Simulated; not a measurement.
# HfB: trial inputs

The task: vary one input for HfB at random, run each variation, and where one fails, undo its changes one group at a time.

Method: DFT PBE, scalar-relativistic, plane waves, PAW for the reference; the trials change it, as their inputs show.

7 further runs of the same task are left out: 2 that didn't finish, 5 set aside as unsound or not needed.

### 1 The system as given

It takes space group Fm-3m (No. 225, cubic). The conventional cell has a = 4.620 Å, b = 4.620 Å, c = 4.620 Å, α = 90.00°, β = 90.00°, γ = 90.00°. Around Hf (site symmetry m-3m) lie 6 B at 2.31 Å. Around B (site symmetry m-3m) lie 6 Hf at 2.31 Å.

Coordinates:

```cif
data_structure
_symmetry_space_group_name_H-M 'P 1'
_symmetry_Int_Tables_number 1
_cell_length_a 3.2668
_cell_length_b 3.2668
_cell_length_c 3.2668
_cell_angle_alpha 60.000
_cell_angle_beta 60.000
_cell_angle_gamma 60.000
_cell_volume 24.65
loop_
_atom_site_label
_atom_site_type_symbol
_atom_site_fract_x
_atom_site_fract_y
_atom_site_fract_z
_atom_site_occupancy
Hf1 Hf 0.50000 0.50000 0.50000 1
B1 B 0.00000 0.00000 0.00000 1
```

Source of the structure: the Crystallography Open Database. It is taken as it stands there.

### 2 The reference input

File input.yaml:

```yaml
crystal:
  lattice:
    - [0.0, 2.31, 2.31]
    - [2.31, 0.0, 2.31]
    - [2.31, 2.31, 0.0]
  atoms:
    - { symbol: Hf, position: [0.5, 0.5, 0.5] }
    - { symbol: B, position: [0.0, 0.0, 0.0] }
basis:
  ecutwfc: 420
kpoints:
  mp_grid: { grid: [6, 6, 6] }
hamiltonian:
  xc: pbe
scf:
  occupations: { method: gaussian, width: 0.1 }
output:
  forces: true
  stress: true
  eigenvalues: true
```

It was run beforehand and gave: -7938.9136 eV/atom at zero smearing, pressure 29.86 GPa, largest force 0.000 eV/Å, no gap on the mesh, in 6 SCF cycles and 2.8 s.

Settings here are deliberately varied, not converged. Energies are extrapolated to zero smearing. Many trials also carry a cap on SCF cycles, which stays when other changes are undone.

### 3 Trial 1

Changes to input.yaml since step 2:

```diff
@@ -10,2 +10,3 @@
   ecutwfc: 420
+  ecutrho_ratio: 10
 kpoints:
```

Command:

```
$ dft run input.yaml --threads 1 --pin off --max-ram 1331MiB --backend cpu --events-out ev --progress --plain --runs-dir out
```

Log, shortened:

```text
[...]
SCF converged after 6 iterations
Free energy (F): -15877.831518 eV
[...]
E sigma→0 (E₀):  -15877.827184 eV
Entropy (-TS):   -0.008667 eV (-4.334 meV/atom)
Fermi energy:    19.451194 eV
[...]
--- Forces (eV/Å), atoms counted from 1 ---
  atom   1  Hf     0.00000000    -0.00000000     0.00000000
  atom   2  B     -0.00000000     0.00000000    -0.00000000
[...]
--- Stress (GPa, compression-positive) ---
       29.858729       0.000000       0.000000
        0.000000      29.858729      -0.000000
        0.000000       0.000000      29.858729
  P = ⅓ Tr σ = 29.8587 GPa (298.587 kbar)
--- Band table (eV; the first three rows and the last of 16) ---
  k-point 0: bands = ["-40.2271", "-8.7279", "-8.7279", "-8.7279", "9.7867", "9.7867", "9.7867", "9.7868", "9.8781", "9.8781", "9.8781", "10.0903", "21.8269", "21.8269", "21.8269", "23.6908", "23.6908", "23.6908", "23.8417"]
[...]
```

Wall time 2.5 s (1 thread of an x86-64 CPU, shared host); peak memory 0.33 GiB.

The run converges in 6 SCF iterations on 16 irreducible k-points: the reference's energy to 0.01 meV per atom, pressure 29.86 GPa, no gap on the mesh.

### 4 Trial 2

Changes to input.yaml since step 2:

```diff
@@ -11,5 +11,8 @@
 kpoints:
-  mp_grid: { grid: [6, 6, 6] }
+  mp_grid: { grid: [4, 1, 1] }
 hamiltonian:
-  xc: pbe
+  xc: pbesol
+  hubbard:
+    sites: [{ species: Hf, l: d, u_eff: 3.0 }]
+    projectors: ortho-atomic
 scf:
```

Command:

```
$ dft run input.yaml --threads 1 --pin off --max-ram 1331MiB --backend cpu --events-out ev --progress --plain --runs-dir out
```

Log, shortened:

```text
Warning: crystal.symmetry: narrowed to the stabiliser of the k-point mesh — unitary ops 48 → 12; excluded 36 operations that carry a point of the 4×1×1 mesh (shift [0, 0, 0]) off the mesh (the run samples exactly the mesh kpoints.mp_grid names, as under crystal.symmetry.detect: false, and [...]
Warning: RAYON_NUM_THREADS=1 ignored (pool sized by the plan → 1); use --threads N
[...]
Pseudopotentials: kind: paw
Pseudopotential: Hf, paw, valence charge 26, recommended cutoff 420 eV (normal), Hf.paw
Pseudopotential: B, paw, valence charge 3, recommended cutoff 420 eV (normal), B.paw
Functional definition: PBEsol
[...]
Crystal: 2 atoms, lattice volume = 24.653 Å³
Basis set: ecut = 420 eV, 531 PW (Γ), exchange–correlation on 48×48×48 points (8 copies of the dense FFT grid, shifted against one another)
Bands: 19, of which v1, the nominal top of the filled ones, is band 15 counted from 1 (14 counted from 0)
Symmetry: 12 space group operations
k-points: 3 of 4
[...]
SCF iter   1: F=—  HF=-15746.746079 eV  |F-HF|=—  |Δ(HF+E_count)|=         —  Δρ=1.19e-1  dr2=4.76e0  ethr=3.10e-3  ⟨swp⟩=6.0  Hψ=242  notcnv=0
[...]
SCF iter  10: F=-15746.956923 eV  HF=-15746.956923 eV  |F-HF|=1.20e-8  |Δ(HF+E_count)|=   2.12e-8  Δρ=7.78e-6  dr2=8.27e-9  ethr=3.45e-10  ⟨swp⟩=7.0  Hψ=274  notcnv=0
[...]
SCF converged after 10 iterations
Free energy (F): -15746.956923 eV
[...]
E sigma→0 (E₀):  -15746.956923 eV
Fermi energy:    22.192093 eV
[...]
--- Forces (eV/Å), atoms counted from 1 ---
  atom   1  Hf     0.00000000     0.00000000     0.00000000
  atom   2  B     -0.00000000    -0.00000000    -0.00000000
[...]
--- Stress (GPa, compression-positive) ---
       31.767250       8.319939       8.319939
        8.319939      31.767250      -8.319939
        8.319939      -8.319939      31.767250
  P = ⅓ Tr σ = 31.7673 GPa (317.673 kbar)
--- Band table (eV) ---
  k-point 0: bands = ["-39.6911", "-8.3696", "-8.1950", "-8.1950", "9.9510", "10.2246", "10.2285", "10.2285", "10.3291", "10.3642", "10.3995", "10.3995", "21.3417", "23.0465", "23.0465", "23.4052", "23.4052", "23.7030", "24.6202"]
[...]
Occupation matrices written to <dir>
```

It took 2.1 s on 1 thread of an x86-64 CPU, shared host; peak memory 0.28 GiB.

The run converges in 10 SCF iterations on 3 irreducible k-points: pressure 31.77 GPa, no gap on the mesh. It warns that the count of filled bands differs between k-points; that the mesh lowers the symmetry. Under a U the state reached may not be the lowest.

### 5 Trial 3

File input.yaml:

```yaml
crystal:
  lattice:
    - [0.0, 2.31, 2.31]
    - [2.31, 0.0, 2.31]
    - [2.31, 2.31, 0.0]
  atoms:
    - { symbol: Hf, position: [0.5, 0.5, 0.5] }
    - { symbol: B, position: [0.0, 0.0, 0.0] }
total_charge: -2
basis:
  ecutwfc: 190
kpoints:
  mp_grid: { kspacing: 0.7 }
hamiltonian:
  xc: pbe
scf:
  occupations: { method: methfessel_paxton, width: 0.016 }
  max_iter: 100
output:
  forces: true
  stress: true
  eigenvalues: true
```

Command:

```
$ dft run input.yaml --threads 1 --pin off --max-ram 1331MiB --backend cpu --events-out ev --progress --plain --runs-dir out
```

Log, shortened:

```text
Warning: basis.ecutwfc = 190 eV is below the records' recommended 420 eV, and the density's cutoff is lower with it unless basis.ecutrho_ratio is high enough to keep the records' density cutoff: compare with a run at a higher cutoff
Warning: RAYON_NUM_THREADS=1 ignored (pool sized by the plan → 1); use --threads N
[...]
Pseudopotentials: kind: paw
Pseudopotential: Hf, paw, valence charge 26, recommended cutoff 420 eV (normal), Hf.paw
Pseudopotential: B, paw, valence charge 3, recommended cutoff 420 eV (normal), B.paw
Functional definition: PBE
[...]
Crystal: 2 atoms, lattice volume = 24.653 Å³
Basis set: ecut = 190 eV, 137 PW (Γ), exchange–correlation on 30×30×30 points (8 copies of the dense FFT grid, shifted against one another)
Bands: 20, of which v1, the nominal top of the filled ones, is band 16 counted from 1 (15 counted from 0)
Symmetry: 48 space group operations
Space group: Fm-3m (ITA 225), of the structure as read, at distance tolerance 2.9e-5 Å
k-points: 8 of 64
[...]
SCF converged after 10 iterations
Stability not checked: this state was not tested for a lower state beside it, because cold or Methfessel-Paxton smearing, or corrected tetrahedra, fill the levels in a way that the test cannot read (fill_not_monotonic; see scf.lower_state_search)
Free energy (F): -15826.826738 eV
[...]
E sigma→0 (E₀):  -15826.826730 eV
Entropy (-TS):   -0.000034 eV (-0.017 meV/atom)
Fermi energy:    22.567555 eV
[...]
--- Forces (eV/Å), atoms counted from 1 ---
  atom   1  Hf     0.00000000    -0.00000000    -0.00000000
  atom   2  B     -0.00000000     0.00000000    -0.00000000
[...]
--- Stress (GPa, compression-positive) ---
      -69.266792      -0.000000      -0.000000
       -0.000000     -69.266792      -0.000000
        0.000000       0.000000     -69.266792
  P = ⅓ Tr σ = -69.2668 GPa (-692.668 kbar)
--- Band table (eV; the first three rows and the last of 8) ---
  k-point 0: bands = ["-42.6715", "-10.0373", "-10.0373", "-10.0373", "3.6398", "3.6633", "3.6633", "3.6633", "3.8224", "3.8224", "3.8224", "9.2351", "21.0023", "21.0023", "21.0023", "23.2690", "23.2690", "23.7382", "23.7382", "23.7382"]
[...]
```

Wall time 2.1 s (1 thread of an x86-64 CPU, shared host); peak memory 0.28 GiB.

The run converges in 10 SCF iterations on 8 irreducible k-points: pressure -69.27 GPa (with the neutralising background of the charged cell), no gap on the mesh. It warns that the cutoff lies under the recommended one.

### 6 Trial 4

Changes to input.yaml since step 2:

```diff
@@ -10,4 +10,5 @@
   ecutwfc: 420
+  xc_grid: 1
 kpoints:
-  mp_grid: { grid: [6, 6, 6] }
+  mp_grid: { grid: [4, 4, 4] }
 hamiltonian:
```

Command:

```
$ dft run input.yaml --threads 1 --pin off --max-ram 1331MiB --backend cpu --events-out ev --progress --plain --runs-dir out
```

Log, shortened:

```text
Warning: RAYON_NUM_THREADS=1 ignored (pool sized by the plan → 1); use --threads N
[...]
Pseudopotentials: kind: paw
Pseudopotential: Hf, paw, valence charge 26, recommended cutoff 420 eV (normal), Hf.paw
Pseudopotential: B, paw, valence charge 3, recommended cutoff 420 eV (normal), B.paw
Functional definition: PBE
[...]
Crystal: 2 atoms, lattice volume = 24.653 Å³
Basis set: ecut = 420 eV, 531 PW (Γ)
Bands: 19, of which v1, the nominal top of the filled ones, is band 15 counted from 1 (14 counted from 0)
Symmetry: 48 space group operations
Space group: Fm-3m (ITA 225), of the structure as read, at distance tolerance 2.9e-5 Å
k-points: 8 of 64
[...]
SCF iter   1: F=—  HF=-15877.702689 eV  |F-HF|=—  |Δ(HF+E_count)|=         —  Δρ=3.10e-3  dr2=2.94e-3  ethr=1.77e-3  ⟨swp⟩=5.0  Hψ=628  notcnv=0
[...]
SCF iter   6: F=-15877.701780 eV  HF=-15877.701780 eV  |F-HF|=1.55e-9  |Δ(HF+E_count)|=   4.18e-9  Δρ=5.03e-6  dr2=1.50e-9  ethr=8.86e-11  ⟨swp⟩=4.6  Hψ=709  notcnv=0
[...]
SCF converged after 6 iterations
Free energy (F): -15877.701780 eV
[...]
E sigma→0 (E₀):  -15877.685701 eV
Entropy (-TS):   -0.032158 eV (-16.079 meV/atom)
Fermi energy:    19.709756 eV
[...]
--- Forces (eV/Å), atoms counted from 1 ---
  atom   1  Hf     0.00000000    -0.00000000     0.00000000
  atom   2  B     -0.00000000     0.00000000    -0.00000000
[...]
--- Stress (GPa, compression-positive) ---
       31.803073      -0.000000       0.000000
        0.000000      31.803073       0.000000
        0.000000       0.000000      31.803073
  P = ⅓ Tr σ = 31.8031 GPa (318.031 kbar)
--- Band table (eV; the first three rows and the last of 8) ---
  k-point 0: bands = ["-40.2304", "-8.7322", "-8.7322", "-8.7322", "9.7854", "9.7909", "9.7909", "9.7909", "9.8797", "9.8797", "9.8797", "10.1135", "21.8213", "21.8213", "21.8213", "23.7480", "23.7480", "23.7480", "23.8443"]
[...]
```

Run time: 1.7 s. Hardware: 1 thread of an x86-64 CPU, shared host; peak memory 0.28 GiB.

The run converges in 6 SCF iterations on 8 irreducible k-points: energy 70.7 meV per atom above the reference, pressure 31.80 GPa, no gap on the mesh.

[end of part 1 of 2]
